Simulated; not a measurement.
# CH₅ClO₂Si: a spread of methods and bases

Aim: run CH₅ClO₂Si under a spread of inputs, and see what each costs and gives.

Method: the settings change from run to run; program: unnamed code, Gaussian basis.

### 1 The geometry

An earlier PBE0-D4 in a triple-zeta def2 set relaxation fixed the geometry.

SMILES `OC(Cl)O[SiH3]`, 10 atoms, charge 0, spin multiplicity 1.

Atoms are counted from 1 here; the program's logs count them from 0.

Bond lengths: O1–C2 1.369 Å, O1–H6 0.965 Å, C2–Cl3 1.803 Å, C2–O4 1.373 Å, C2–H7 1.092 Å, O4–Si5 1.664 Å, Si5–H8 1.483 Å, Si5–H9 1.479 Å, Si5–H10 1.486 Å. Angles: C2–O1–H6 108.5°, O1–C2–Cl3 111.2°, O1–C2–O4 113.4°, O1–C2–H7 107.0°, Cl3–C2–O4 106.9°, Cl3–C2–H7 105.9°, O4–C2–H7 112.4°, C2–O4–Si5 122.8°, O4–Si5–H8 111.2°, O4–Si5–H9 105.1°, O4–Si5–H10 109.4°, H8–Si5–H9 110.3°, H8–Si5–H10 109.5°, H9–Si5–H10 111.2°.

### 2 PBEsol/def2-TZVP

Set apart from the defaults: density fitting with def2-universal-jkfit, the search for lower states set to off.

File in.yaml:

```yaml
crystal:
  periodic: [false, false, false]
  atoms:
    - {symbol: O, position_ang: [-1.195654, 1.232254, 0.124439]}
    - {symbol: C, position_ang: [-0.057599, 0.853217, 0.783255]}
    - {symbol: Cl, position_ang: [-0.228405, 1.084911, 2.563154]}
    - {symbol: O, position_ang: [0.274576, -0.463429, 0.583300]}
    - {symbol: Si, position_ang: [0.552834, -1.102544, -0.927693]}
    - {symbol: H, position_ang: [-1.931798, 0.701653, 0.453455]}
    - {symbol: H, position_ang: [0.734958, 1.534484, 0.468149]}
    - {symbol: H, position_ang: [-0.719800, -1.353205, -1.647377]}
    - {symbol: H, position_ang: [1.262237, -2.376457, -0.682580]}
    - {symbol: H, position_ang: [1.391751, -0.162082, -1.715199]}
basis:
  gaussian: {orbitals: def2-TZVP, fitting: {mean_field: def2-universal-jkfit}}
hamiltonian: {xc: {name: PBEsol}}
scf: {lower_state_search: off}
```

The run is started by

```
> dft run in.yaml --threads 4 --pin off --events-out ev --progress --plain --max-ram 10444MiB
```

What it wrote:

```text
Functional definition: PBEsol
  name "PBEsol"
  cite "Perdew et al., Phys. Rev. Lett. 100, 136406 (2008) doi:10.1103/PhysRevLett.100.136406"
  cite "Perdew, Burke & Ernzerhof, Phys. Rev. Lett. 77, 3865 (1996) doi:10.1103/PhysRevLett.77.3865"
  parent pbesol
  exchange = pbesol_x
  correlation = pbesol_c
these checks for a lower state are left out or cut short: stability, starts, cluster_reference, orbital_swaps, neighbouring_geometries, increment
575 factors; integrals over basis functions are off by at most 8.8e-1 eV
mean field evaluation 1: about -25542.1348 eV, gradient 6.7e1 eV
mean field evaluation 2: about -25511.7464 eV, gradient 1.4e2 eV
mean field evaluation 4: about -25549.8211 eV, gradient 1.0e1 eV
mean field evaluation 8: about -25549.9910 eV, gradient 1.7e-1 eV
mean field evaluation 16: about -25549.9911 eV, gradient 1.7e-5 eV
mean field -25549.99108430 eV, -938.9448539419 hartree, gradient 3.6e-6 eV, S^2 0.000000; 0 other end points of the search recorded, 0 dependent functions left out
reference -25549.99112879 eV, -938.9448555771 hartree; 29, 29 occupied and 168, 168 virtual orbitals, 575 factors
Total energy: -25549.99112879 eV, -938.9448555771 hartree
Checks for a lower state left out: stability, starts, cluster_reference, orbital_swaps, neighbouring_geometries, increment
```

Run time: 0.85 s. Hardware: 4 threads of Arm Neoverse V1, shared host.

### 3 wPBEh/def2-TZVP

Set apart from the defaults: high accuracy.

Edit in.yaml of step 2 so:

```diff
@@ -14,4 +14,5 @@
 basis:
-  gaussian: {orbitals: def2-TZVP, fitting: {mean_field: def2-universal-jkfit}}
-hamiltonian: {xc: {name: PBEsol}}
-scf: {lower_state_search: off}
+  gaussian: {orbitals: def2-TZVP}
+hamiltonian: {xc: {name: wPBEh}}
+accuracy: high
+output: {forces: true}
```

Launched as before.

What it wrote, shortened:

```text
Functional definition: wPBEh
  name "wPBEh"
  cite "Heyd, Scuseria & Ernzerhof, J. Chem. Phys. 118, 8207 (2003) doi:10.1063/1.1564060"
  cite "Krukau, Vydrov, Izmaylov & Scuseria, J. Chem. Phys. 125, 224106 (2006) doi:10.1063/1.2404663"
  cite "Heyd & Scuseria, J. Chem. Phys. 120, 7274 (2004) doi:10.1063/1.1668634"
  cite "Ernzerhof & Perdew, J. Chem. Phys. 109, 3313 (1998) doi:10.1063/1.476928"
  cite "Perdew, Burke & Ernzerhof, Phys. Rev. Lett. 77, 3865 (1996) doi:10.1103/PhysRevLett.77.3865"
  parent pbe
[...]
3594 factors; integrals over basis functions are off by at most 5.4e-9 eV
115 factors; integrals over basis functions are off by at most 2.2e-9 eV
[...]
mean field -25604.73490722 eV, -940.9566523278 hartree, gradient 5.5e-8 eV, S^2 0.000000; 0 other end points of the search recorded, 0 dependent functions left out
[...]
Atom 0 at    -1.195654     1.232254     0.124439 Å, force    -0.019748     0.001944    -0.005421 eV/Å
Atom 1 at    -0.057599     0.853217     0.783255 Å, force     0.027319     0.013495    -0.007836 eV/Å
Atom 2 at    -0.228405     1.084911     2.563154 Å, force    -0.003752     0.014282     0.047072 eV/Å
Atom 3 at     0.274576    -0.463429     0.583300 Å, force     0.000153    -0.002617     0.002430 eV/Å
Atom 4 at     0.552834    -1.102544    -0.927693 Å, force     0.011966    -0.028086    -0.035558 eV/Å
Atom 5 at    -1.931798     0.701653     0.453455 Å, force    -0.007749     0.005136    -0.005130 eV/Å
Atom 6 at     0.734958     1.534484     0.468149 Å, force    -0.008107    -0.004879     0.001729 eV/Å
Atom 7 at    -0.719800    -1.353205    -1.647377 Å, force     0.008017    -0.000306     0.002705 eV/Å
Atom 8 at     1.262237    -2.376457    -0.682580 Å, force    -0.004696     0.007055    -0.003090 eV/Å
Atom 9 at     1.391751    -0.162082    -1.715199 Å, force    -0.003403    -0.006024     0.003099 eV/Å
Dipole moment:    -0.049030    -0.160795    -0.323355 e Å
```

Run time: 14 s. Hardware: 4 threads of Arm Neoverse V1, shared host; peak memory 1.2 GiB.

Largest force 0.049 eV/Å, dipole 1.75 D.

### 4 revPBE/cc-pVTZ-DK

Set apart from the defaults: a point charge of 1.00 e beside it, D3(BJ) with three-body dispersion.

Edit in.yaml of step 3 so:

```diff
@@ -14,5 +14,4 @@
 basis:
-  gaussian: {orbitals: def2-TZVP}
-hamiltonian: {xc: {name: wPBEh}}
-accuracy: high
+  gaussian: {orbitals: cc-pVTZ-DK, point_charges: [{charge: 1.00, position_ang: [5.402, -0.254, -0.849]}]}
+hamiltonian: {xc: {name: revPBE}, dispersion: d3bjatm}
 output: {forces: true}
```

Same command.

What it wrote, shortened:

```text
Functional definition: revPBE
  name "revPBE"
  cite "Zhang & Yang, Phys. Rev. Lett. 80, 890 (1998) doi:10.1103/PhysRevLett.80.890"
  cite "Perdew, Burke & Ernzerhof, Phys. Rev. Lett. 77, 3865 (1996) doi:10.1103/PhysRevLett.77.3865"
[...]
1346 factors; their error is unknown
[...]
mean field -25669.29767450 eV, -943.3292902631 hartree, gradient 3.9e-5 eV, S^2 0.000000; 0 other end points of the search recorded, 0 dependent functions left out
[...]
reference -25669.29772809 eV, -943.3292922324 hartree; 29, 29 occupied and 199, 199 virtual orbitals, 1346 factors
Total energy: -25669.83918884 eV, -943.3491905478 hartree
Relativity: scalar
Atom 0 at    -1.195654     1.232254     0.124439 Å, force    -0.148309     0.536996    -0.659951 eV/Å
Atom 1 at    -0.057599     0.853217     0.783255 Å, force    -0.114096     0.552750     0.079269 eV/Å
Atom 2 at    -0.228405     1.084911     2.563154 Å, force     0.043966     0.076778     0.675576 eV/Å
Atom 3 at     0.274576    -0.463429     0.583300 Å, force     0.477129    -0.837875     0.456584 eV/Å
Atom 4 at     0.552834    -1.102544    -0.927693 Å, force    -0.510662    -0.251976    -0.323047 eV/Å
Atom 5 at    -1.931798     0.701653     0.453455 Å, force    -0.391283    -0.252555     0.189718 eV/Å
Atom 6 at     0.734958     1.534484     0.468149 Å, force     0.178866     0.205132    -0.113900 eV/Å
Atom 7 at    -0.719800    -1.353205    -1.647377 Å, force    -0.062927    -0.028118    -0.164992 eV/Å
Atom 8 at     1.262237    -2.376457    -0.682580 Å, force     0.232421    -0.196797     0.032810 eV/Å
Atom 9 at     1.391751    -0.162082    -1.715199 Å, force     0.322471     0.201903    -0.179817 eV/Å
Dipole moment:    -0.310907    -0.134537    -0.240921 e Å
```

Run time: 2.6 s. Hardware: 4 threads of Arm Neoverse V1, shared host.

Largest force 1.067 eV/Å, dipole 2.00 D.

### 5 CAM-B3LYP/6-31G*

This run has D4 dispersion.

Edit in.yaml of step 4 so:

```diff
@@ -14,4 +14,4 @@
 basis:
-  gaussian: {orbitals: cc-pVTZ-DK, point_charges: [{charge: 1.00, position_ang: [5.402, -0.254, -0.849]}]}
-hamiltonian: {xc: {name: revPBE}, dispersion: d3bjatm}
+  gaussian: {orbitals: "6-31G*"}
+hamiltonian: {xc: {name: CAM-B3LYP}, dispersion: d4}
 output: {forces: true}
```

The command is unchanged.

What it wrote, shortened:

```text
Functional definition: CAM-B3LYP
  name "CAM-B3LYP"
  cite "Yanai, Tew & Handy, Chem. Phys. Lett. 393, 51 (2004) doi:10.1016/j.cplett.2004.06.011"
  cite "Iikura, Tsuneda, Yanai & Hirao, J. Chem. Phys. 115, 3540 (2001) doi:10.1063/1.1383587"
  cite "Becke, Phys. Rev. A 38, 3098 (1988) doi:10.1103/PhysRevA.38.3098"
  cite "Lee, Yang & Parr, Phys. Rev. B 37, 785 (1988) doi:10.1103/PhysRevB.37.785"
  cite "Vosko, Wilk & Nusair, Can. J. Phys. 58, 1200 (1980) doi:10.1139/p80-159"
[...]
  # Exact exchange under (alpha + beta erf(omega r))/r, Becke's under what is left of 1/r.
[...]
887 factors; integrals over basis functions are off by at most 1.2e-3 eV
287 factors; integrals over basis functions are off by at most 8.6e-6 eV
[...]
mean field -25610.87103584 eV, -941.1821508952 hartree, gradient 3.3e-5 eV, S^2 0.000000; 0 other end points of the search recorded, 0 dependent functions left out
[...]
Atom 0 at    -1.195654     1.232254     0.124439 Å, force     0.112978     0.244349    -0.221367 eV/Å
Atom 1 at    -0.057599     0.853217     0.783255 Å, force     0.198157     0.104103    -0.081551 eV/Å
Atom 2 at    -0.228405     1.084911     2.563154 Å, force    -0.051883     0.027012     0.259226 eV/Å
Atom 3 at     0.274576    -0.463429     0.583300 Å, force    -0.018005    -0.041149     0.290897 eV/Å
Atom 4 at     0.552834    -1.102544    -0.927693 Å, force     0.005873    -0.095162    -0.268853 eV/Å
Atom 5 at    -1.931798     0.701653     0.453455 Å, force    -0.239294    -0.206953     0.112723 eV/Å
Atom 6 at     0.734958     1.534484     0.468149 Å, force    -0.021868    -0.015192    -0.047519 eV/Å
Atom 7 at    -0.719800    -1.353205    -1.647377 Å, force     0.049873    -0.021224    -0.012564 eV/Å
Atom 8 at     1.262237    -2.376457    -0.682580 Å, force    -0.020978     0.033646    -0.035357 eV/Å
Atom 9 at     1.391751    -0.162082    -1.715199 Å, force    -0.014852    -0.029430     0.004364 eV/Å
Dipole moment:    -0.051721    -0.163612    -0.367815 e Å
```

It took 1.6 s on 4 threads of Arm Neoverse V1, shared host.

Largest force 0.349 eV/Å, dipole 1.95 D.

### 6 SPW92/aug-cc-pVDZ

Options: density fitting with cc-pVTZ-jkfit, high accuracy, the search for lower states set to light.

Edit in.yaml of step 5 so:

```diff
@@ -14,4 +14,5 @@
 basis:
-  gaussian: {orbitals: "6-31G*"}
-hamiltonian: {xc: {name: CAM-B3LYP}, dispersion: d4}
-output: {forces: true}
+  gaussian: {orbitals: aug-cc-pVDZ, fitting: {mean_field: cc-pVTZ-jkfit}}
+hamiltonian: {xc: {name: SPW92}}
+accuracy: high
+scf: {lower_state_search: light}
```

Same command.

What it wrote:

```text
Functional definition: SPW92
  name "SPW92"
  cite "Dirac, Proc. Camb. Phil. Soc. 26, 376 (1930) doi:10.1017/S0305004100016108"
  cite "Slater, Phys. Rev. 81, 385 (1951) doi:10.1103/PhysRev.81.385"
  cite "Perdew & Wang, Phys. Rev. B 45, 13244 (1992) doi:10.1103/PhysRevB.45.13244"
  exchange = slater_x
  correlation = pw_c
629 factors; integrals over basis functions are off by at most 3.1e-1 eV
mean field evaluation 1: about -25493.0468 eV, gradient 7.0e1 eV
mean field evaluation 2: about -25444.5928 eV, gradient 1.7e2 eV
mean field evaluation 4: about -25502.1360 eV, gradient 1.4e1 eV
mean field evaluation 8: about -25502.4695 eV, gradient 2.5e-1 eV
mean field evaluation 16: about -25502.4697 eV, gradient 2.2e-5 eV
mean field -25502.46966187 eV, -937.1984738790 hartree, gradient 7.9e-8 eV, S^2 0.000000; 0 other end points of the search recorded, 0 dependent functions left out
reference -25502.46967197 eV, -937.1984742501 hartree; 29, 29 occupied and 139, 139 virtual orbitals, 629 factors
Total energy: -25502.46967197 eV, -937.1984742501 hartree
```

Run time: 1.9 s. Hardware: 4 threads of Arm Neoverse V1, shared host.

(Continued in part 2 of 2.)
